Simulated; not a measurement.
# MoPd3: reference runs


Everything below comes from runs of the program. Logs are shortened: lines on timing, memory, paths and dates and some standing lists are left out, and cuts for length are marked.

**1. The cell of the first run**

The cell holds a slab with vacuum, 8 atoms: a = 2.796 Å, b = 2.796 Å, c = 30.868 Å, α = 90.00°, β = 90.00°, γ = 120.00°.

**2. Single point, PBE (the (0 0 1) slab of MoPd4, cut from the database cell, not relaxed)**

input.yaml

```yaml
crystal:
  lattice:
    - [2.7958562758, 0.0, 0.0]
    - [-1.3979281379, 2.4212825602, 0.0]
    - [0.0, 0.0, 30.8679112449]
  atoms:
    - { symbol: Pd, position: [0.3333333333, 0.6666666667, 0.2429707647] }
    - { symbol: Mo, position: [0.6666666667, 0.3333333333, 0.3149971747] }
    - { symbol: Pd, position: [0.0, 0.0, 0.3870235846] }
    - { symbol: Pd, position: [0.3333333334, 0.6666666667, 0.4625543181] }
    - { symbol: Pd, position: [0.6666666667, 0.3333333333, 0.5374456819] }
    - { symbol: Pd, position: [0.0, 0.0, 0.6129764154] }
    - { symbol: Mo, position: [0.3333333334, 0.6666666667, 0.6850028253] }
    - { symbol: Pd, position: [0.6666666667, 0.3333333333, 0.7570292353] }
hamiltonian:
  xc: pbe
  pseudopotentials: { kind: paw }
kpoints:
  mp_grid: { grid: [11, 11, 1] }
scf:
  occupations: { method: fermi_dirac, width: 0.05 }
output:
  forces: true
  eigenvalues: true
  write_density: true
  write_potential: true
  elf: true
  volumetric_format: npy
efield:
  axis: 3
  dipole_correction: true
  ramp_width: 0.04
```

Potentials or basis: built-in PAW.

On the command line:

```console
> dft run input.yaml --threads 4 --pin off --max-ram 11264MiB --backend cpu --events-out ev --progress --plain --runs-dir out
```

Standard output:

```text
Warning: RAYON_NUM_THREADS=4 ignored (pool sized by the plan → 4); use --threads N
Engine: dft, aarch64-unknown-linux-gnu
Pseudopotentials: kind: paw
Pseudopotential: Pd, paw, valence charge 18, recommended cutoff 420 eV (normal), Pd.paw
Pseudopotential: Mo, paw, valence charge 14, recommended cutoff 420 eV (normal), Mo.paw
Functional definition: PBE
  parameter kappa = 0.804
  parameter beta = 0.06672455060314922
  exchange = pbe_x(kappa = kappa, mu = beta*pi^2/3)
  correlation = pbe_c(beta = beta)
Crystal: 8 atoms, lattice volume = 208.962 Å³
Basis set: ecut = 420 eV, 4123 PW (Γ), exchange–correlation on 40×40×432 points (8 copies of the dense FFT grid, shifted against one another)
Bands: 82, of which v1, the nominal top of the filled ones, is band 68 counted from 1 (67 counted from 0)
Symmetry: 6 space group operations
k-points: 16 of 121 (time reversal used)
Non-local potential: Pd, projectors of the file, l = 0: 2, l = 1: 2, l = 2: 2, l = 3: 1
Non-local potential: Mo, projectors of the file, l = 0: 3, l = 1: 2, l = 2: 2, l = 3: 1
PAW form: soft (Blöchl's): semilocal exchange-correlation on the pseudo side does not see the compensation charge
PAW one-centre angular grid: Pd, 590 points (default); XC on 64 Gauss nodes
PAW one-centre angular grid: Mo, 590 points (default); XC on 64 Gauss nodes
Initial density: superposition of atomic densities (neutral atoms: chi_scale 0, normalization atom), corrected by the library's trained network
Initial wavefunctions: pseudopotential atomic-orbital guess
Functional: x = pbe(κ = 0.804, μ = 0.2195149727645171), c = pbe(β = 0.06672455060314922)
SCF iter   1: F=—  HF=-51748.591161 eV  |F-HF|=—  |Δ(HF+E_count)|=         —  Δρ=1.24e-2  dr2=5.65e0  ethr=1.77e-3  p=0.000 e·Å  D=2.49e-13 V/Å  ΔV_dip=-0.00 eV  dr2_dipole=1.61e-8  V_vac-E_F(+/−)=4.32/4.32 eV  ⟨swp⟩=7.3  Hψ=5171  notcnv=0  defer=11
efield: sawtooth ramp at fractional position 0.9800 (placed from the atoms, in the widest stretch of the axis that holds none; the zero of the levels goes with the place), width 0.0400; the density the first Hamiltonian is built on has a dipole p = 0.000 e·Å; the dipole correction subtracts the counter field D = 2.49e-13 V/Å, which shifts the + side's vacuum level by -0.00 eV against the − side's; the planar-averaged density in the ramp window peaks in size at 9.3e-5 e/Å³
preconditioner: auto → LDOS  [metal: Δε(μ)=0.002 eV  Ē_g=5.768 eV  σ=0.050 eV  W_gap=0.01  n_scr=24 (ndim 8)  ℏωp=21.8 eV  f_vac=0.387  D(μ)=12.32/eV (n_scr^D=146)  β→1.0]
SCF iter   2: F=—  HF=-51748.540764 eV  |F-HF|=—  |Δ(HF+E_count)|=   5.04e-2  Δρ=4.48e-3  dr2=1.13e-1  ethr=1.77e-3  p=0.000 e·Å  D=2.52e-5 V/Å  ΔV_dip=-0.00 eV  dr2_dipole=5.44e-6  V_vac-E_F(+/−)=4.33/4.33 eV  ⟨swp⟩=1.5  Hψ=1537  notcnv=0  defer=43
SCF iter   3: F=—  HF=-51748.546912 eV  |F-HF|=—  |Δ(HF+E_count)|=   6.15e-3  Δρ=3.18e-3  dr2=5.99e-2  ethr=8.34e-5  p=-0.000 e·Å  D=-2.10e-5 V/Å  ΔV_dip=0.00 eV  dr2_dipole=7.58e-8  V_vac-E_F(+/−)=4.34/4.34 eV  ⟨swp⟩=2.0  Hψ=2001  notcnv=0  defer=51
SCF iter   4: F=—  HF=-51748.540191 eV  |F-HF|=—  |Δ(HF+E_count)|=   6.72e-3  Δρ=1.28e-3  dr2=8.31e-3  ethr=4.41e-5  p=0.000 e·Å  D=4.05e-6 V/Å  ΔV_dip=-0.00 eV  dr2_dipole=5.43e-8  V_vac-E_F(+/−)=4.33/4.33 eV  ⟨swp⟩=2.1  Hψ=1990  notcnv=0  defer=51
SCF iter   5: F=—  HF=-51748.539882 eV  |F-HF|=—  |Δ(HF+E_count)|=   3.09e-4  Δρ=3.77e-4  dr2=1.28e-3  ethr=6.11e-6  p=0.000 e·Å  D=1.32e-6 V/Å  ΔV_dip=-0.00 eV  dr2_dipole=1.66e-8  V_vac-E_F(+/−)=4.32/4.32 eV  ⟨swp⟩=2.3  Hψ=1893  notcnv=0  defer=51
SCF iter   6: F=—  HF=-51748.539839 eV  |F-HF|=—  |Δ(HF+E_count)|=   4.34e-5  Δρ=1.61e-4  dr2=9.35e-5  ethr=9.43e-7  p=-0.000 e·Å  D=-8.65e-7 V/Å  ΔV_dip=0.00 eV  dr2_dipole=1.58e-8  V_vac-E_F(+/−)=4.33/4.33 eV  ⟨swp⟩=2.0  Hψ=1598  notcnv=0  defer=51
SCF iter   7: F=—  HF=-51748.540187 eV  |F-HF|=—  |Δ(HF+E_count)|=   3.49e-4  Δρ=4.65e-5  dr2=1.43e-5  ethr=6.87e-8  p=0.000 e·Å  D=2.64e-8 V/Å  ΔV_dip=-0.00 eV  dr2_dipole=2.76e-9  V_vac-E_F(+/−)=4.33/4.33 eV  ⟨swp⟩=2.0  Hψ=1869  notcnv=0  defer=51
SCF iter   8: F=—  HF=-51748.540194 eV  |F-HF|=—  |Δ(HF+E_count)|=   6.79e-6  Δρ=1.77e-5  dr2=1.93e-6  ethr=1.05e-8  p=0.000 e·Å  D=1.15e-8 V/Å  ΔV_dip=-0.00 eV  dr2_dipole=2.85e-10  V_vac-E_F(+/−)=4.33/4.33 eV  ⟨swp⟩=2.1  Hψ=1796  notcnv=0  defer=51
SCF iter   9: F=—  HF=-51748.540195 eV  |F-HF|=—  |Δ(HF+E_count)|=   8.64e-7  Δρ=7.81e-6  dr2=3.88e-7  ethr=1.42e-9  p=-0.000 e·Å  D=-1.57e-8 V/Å  ΔV_dip=0.00 eV  dr2_dipole=2.67e-11  V_vac-E_F(+/−)=4.33/4.33 eV  ⟨swp⟩=1.8  Hψ=1513  notcnv=0  defer=51
SCF iter  10: F=-51748.540196 eV  HF=-51748.540195 eV  |F-HF|=1.32e-7  |Δ(HF+E_count)|=   3.84e-7  Δρ=3.56e-6  dr2=5.14e-8  ethr=7.35e-11  p=-0.000 e·Å  D=-3.98e-9 V/Å  ΔV_dip=0.00 eV  dr2_dipole=4.94e-12  V_vac-E_F(+/−)=4.33/4.33 eV  ⟨swp⟩=18.1  Hψ=10328  notcnv=0
SCF 1 converged in 10 iterations: F = -51748.540196 eV  dr2 = 5.14e-8
WARN: The output density's exchange-correlation potential varies sharply where the density is thin. Do not read a vacuum level from v_tot or v_xc, or from such a field of the output density. On a cell that repeats whose density bears no net charge and no dipole along the vacuum's axis use v_es (v_loc + v_h of the components); under efield.dipole_correction with no amplitude use v_es + v_field, which holds any external_charges[].barrier, or the levels of the report's work_function block, which leave it out; under a non-zero efield.amplitude the vacuum is tilted and has no level; on a cell that repeats and bears such a dipole with no correction it is tilted too, and efield.dipole_correction with no amplitude gives each side of its ramp a level where efield: is served; in a cell that repeats whose density bears a net charge (total_charge, or a fill off its count) it is curved and has none; of a slab under crystal.periodic whose density bears no net charge use v_es, which has a level on each side, short of where the two are joined; of another it falls or rises all the way out and has none; of a slab beside external_charges read slab_vacuum_level instead, which it has where they leave it neutral. The grid or the basis barely resolves most such structure, and the values can differ between equally converged runs; as a rule a tighter scf.convergence.dr2_threshold does not remove it. Where the density itself ripples (under the LDA too) a higher basis.ecutwfc lessens it. The files hold the spikes' plane waves up to the density's cutoff. Files: v_tot_of_output_density and the like, and their columns of v_z.tsv (output.write_potential); v_xc_of_output_density and the like, and their columns of v_comp_z.tsv (output.write_potential_components). Measured: with its Gaussian average of σ = 0.25 Å subtracted twice, the exchange-correlation potential is over 0.1 eV at 54 of the grid points where the equally averaged density (valence and model cores) is under 1e-3 e/Å³, and 0.276 eV at the most among them, at an averaged density of 2.4e-8 e/Å³. The input density's (outcome.potential() and, of a run that writes arrays, v_tot and v_xc) is over 0.1 eV, so measured, at 1373 points of its own thin density, 0.210 eV at the most. See output.write_potential in the manual, Limitations
SCF converged after 10 iterations
Free energy (F): -51748.540196 eV
Harris-Foulkes:  -51748.540195 eV  (|F-HF|=1.32e-7)
Internal energy: -51748.436936 eV  (E = F + TS)
E sigma→0 (E₀):  -51748.488566 eV
Entropy (-TS):   -0.103260 eV (-12.907 meV/atom)
Fermi energy:    9.809887 eV
Dipole field:    D = 0.000003 V/Å  (p = 0.000003 e·Å, saw-weighted, corrected)
Work function:   Φ+ = 4.3270 eV   Φ− = 4.3271 eV
Levels:          The Fermi level and band energies are counted from a zero that moves with the ramp; work functions are not
--- Per-component energies (eV) ---
  E_band       = -2335.303017
  E_kinetic    = 3961.118480
  E_local      = -232975.655244  (includes V_loc(G=0)·N_el)
  E_nonlocal   = 1587.607838
  E_hartree    = 114540.915337
  E_xc         = -1377.035642
  E_vxc        = -1724.904832  (∫ρ·V_xc dr)
  E_paw        = -28903.999962  (= ΣΔE_a)
  E_vpaw       = -2265.291748  (= ΣTr[D̂ρ^β])
  E_aug_tail   = 0.001258  (compensation charges beyond the density's cutoff)
  E_efield     = 0.000000  (sawtooth field / dipole correction)
  E_vefield    = 0.000000  (∫n·V_field dr)
  E_ewald      = 91418.610998
  E_smearing   = -0.103260  (= −TS)
  E_closure    = 0.000000  (closes the sum)
  Σ components = -51748.540196   (vs F -51748.540196, Δ=0.00e0)
--- Forces (eV/Å), atoms counted from 1 ---
  atom   1  Pd     0.00000000     0.00000000     0.10702391
  atom   2  Mo    -0.00000000    -0.00000000     0.06162310
  atom   3  Pd    -0.00000000    -0.00000000    -0.12362121
  atom   4  Pd    -0.00000000     0.00000000    -0.03654644
  atom   5  Pd     0.00000000    -0.00000000     0.03654580
  atom   6  Pd     0.00000000     0.00000000     0.12362176
  atom   7  Mo     0.00000000     0.00000000    -0.06162274
  atom   8  Pd    -0.00000000    -0.00000000    -0.10702387
  max |Σ_I F_I| component: 3.02e-7 eV/Å
--- Band table (eV; the first three rows and the last of 16) ---
  k-point 0: bands = ["-74.6909", "-74.6909", "-74.5112", "-74.5112", "-74.0462", "-74.0267", "-51.3979", "-51.3979", "-40.5717", "-40.5705", "-40.3237", "-40.3237", "-40.1935", "-40.1935", "-40.1935", "-40.1935", "-40.0672", "-40.0672", "-40.0672", "-40.0672", "-39.7966", "-39.6545", "-39.6545", "-39.6375", "-39.6322", "-39.6322", "-25.5808", "-25.5808", "-24.7968", "-24.7968", "-24.7968", "-24.7968", "2.8551", "3.0266", "3.7486", "4.1670", "4.5187", "4.5405", "4.5633", "4.9075", "6.6438", "6.8505", "6.8799", "6.8799", "6.8803", "6.8803", "7.0489", "7.0489", "7.0510", "7.0510", "7.2816", "7.3147", "7.3147", "7.3189", "7.3189", "7.3767", "7.5302", "7.8047", "7.8047", "7.8725", "7.8725", "8.2750", "8.2750", "8.3284", "8.3284", "8.5726", "8.8309", "8.8309", "9.4045", "9.4045", "9.6005", "9.6005", "9.6478", "9.6478", "9.6536", "10.4384", "10.7938", "11.9839", "11.9839", "11.9865", "11.9865", "13.9752"]
  k-point 1: bands = ["-74.6886", "-74.6886", "-74.5089", "-74.5089", "-74.0435", "-74.0247", "-51.3847", "-51.3847", "-40.5686", "-40.5676", "-40.3210", "-40.3210", "-40.2150", "-40.2149", "-40.1987", "-40.1987", "-40.0885", "-40.0885", "-40.0725", "-40.0725", "-39.7925", "-39.6786", "-39.6603", "-39.6522", "-39.6367", "-39.6346", "-25.5677", "-25.5677", "-24.8878", "-24.8878", "-24.8175", "-24.8175", "3.1204", "3.2922", "3.9942", "4.4054", "4.7287", "4.7621", "4.7988", "5.1057", "6.4979", "6.6535", "6.7791", "6.8359", "6.8951", "6.9055", "7.0250", "7.0362", "7.0606", "7.1753", "7.2060", "7.2081", "7.3416", "7.3987", "7.4547", "7.4560", "7.5962", "7.6409", "7.6981", "7.7767", "7.8471", "7.9368", "8.0123", "8.1991", "8.2893", "8.5328", "8.8166", "8.8890", "9.1996", "9.3477", "9.4419", "9.5731", "9.7922", "9.8151", "10.3701", "10.4248", "10.9238", "11.9478", "11.9507", "12.5331", "12.7324", "14.2140"]
  k-point 2: bands = ["-74.6824", "-74.6824", "-74.5026", "-74.5026", "-74.0363", "-74.0195", "-51.3489", "-51.3489", "-40.5603", "-40.5597", "-40.3137", "-40.3137", "-40.2723", "-40.2720", "-40.2127", "-40.2127", "-40.1455", "-40.1455", "-40.0865", "-40.0865", "-39.7847", "-39.7360", "-39.7021", "-39.6759", "-39.6489", "-39.6345", "-25.5327", "-25.5327", "-25.1275", "-25.1275", "-24.8727", "-24.8727", "3.8288", "3.9796", "4.5871", "4.9507", "5.1656", "5.2497", "5.3654", "5.5743", "6.1497", "6.2944", "6.4304", "6.5291", "6.5623", "6.6375", "6.8426", "6.9597", "7.0554", "7.2099", "7.2995", "7.3489", "7.4218", "7.4732", "7.5259", "7.5782", "7.6247", "7.6686", "7.6958", "7.7701", "7.9118", "8.0110", "8.0422", "8.0863", "8.2576", "8.3415", "8.6535", "8.8162", "8.9975", "9.2198", "9.4814", "9.9202", "10.4144", "10.4196", "10.6461", "10.9894", "11.8492", "11.8530", "12.0147", "13.5365", "14.0225", "14.9510"]
  k-point 15: bands = ["-74.6584", "-74.6584", "-74.4785", "-74.4785", "-74.0049", "-74.0029", "-51.2089", "-51.2089", "-40.5291", "-40.5290", "-40.4041", "-40.4039", "-40.3530", "-40.3528", "-40.2856", "-40.2856", "-40.2775", "-40.2775", "-40.2265", "-40.2265", "-39.8686", "-39.8514", "-39.8188", "-39.7884", "-39.6780", "-39.6635", "-25.6594", "-25.6594", "-25.4487", "-25.4487", "-25.3960", "-25.3960", "5.2585", "5.3184", "5.5708", "5.5920", "5.6838", "5.7274", "5.8406", "5.9045", "5.9975", "6.0060", "6.1715", "6.2724", "6.4333", "6.5523", "6.5775", "6.6324", "6.6908", "6.8960", "6.9377", "7.0976", "7.1412", "7.3200", "7.3247", "7.6073", "7.7836", "8.1344", "8.2634", "8.6646", "9.0105", "9.0364", "9.3711", "9.4628", "9.8462", "9.8782", "10.0144", "10.0160", "10.1454", "10.1456", "11.5586", "11.5732", "14.9322", "15.1675", "15.4149", "15.7685", "16.0126", "16.1000", "16.5739", "16.8314", "17.2859", "17.3554"]
```

Wall time 13 s (4 threads of Arm Neoverse V1, shared host); peak memory 0.75 GiB.

Results:

| Property | Result |
| --- | --- |
| Free energy | -51748.5402 eV |
| Largest force | 0.124 eV/Å |
| Band gap on the k mesh | none (metal or under the smearing width) |
| Work function of the upper face | 4.33 eV |
| Work function of the lower face | 4.33 eV |
| Dipole across the slab | 0.000 e·Å |

Forces in eV/Å, atoms in the order of the input:
```
Pd   0.000  0.000  0.107
Mo   0.000  0.000  0.062
Pd   0.000  0.000 -0.124
Pd   0.000  0.000 -0.037
Pd   0.000  0.000  0.037
Pd   0.000  0.000  0.124
Mo   0.000  0.000 -0.062
Pd   0.000  0.000 -0.107
```
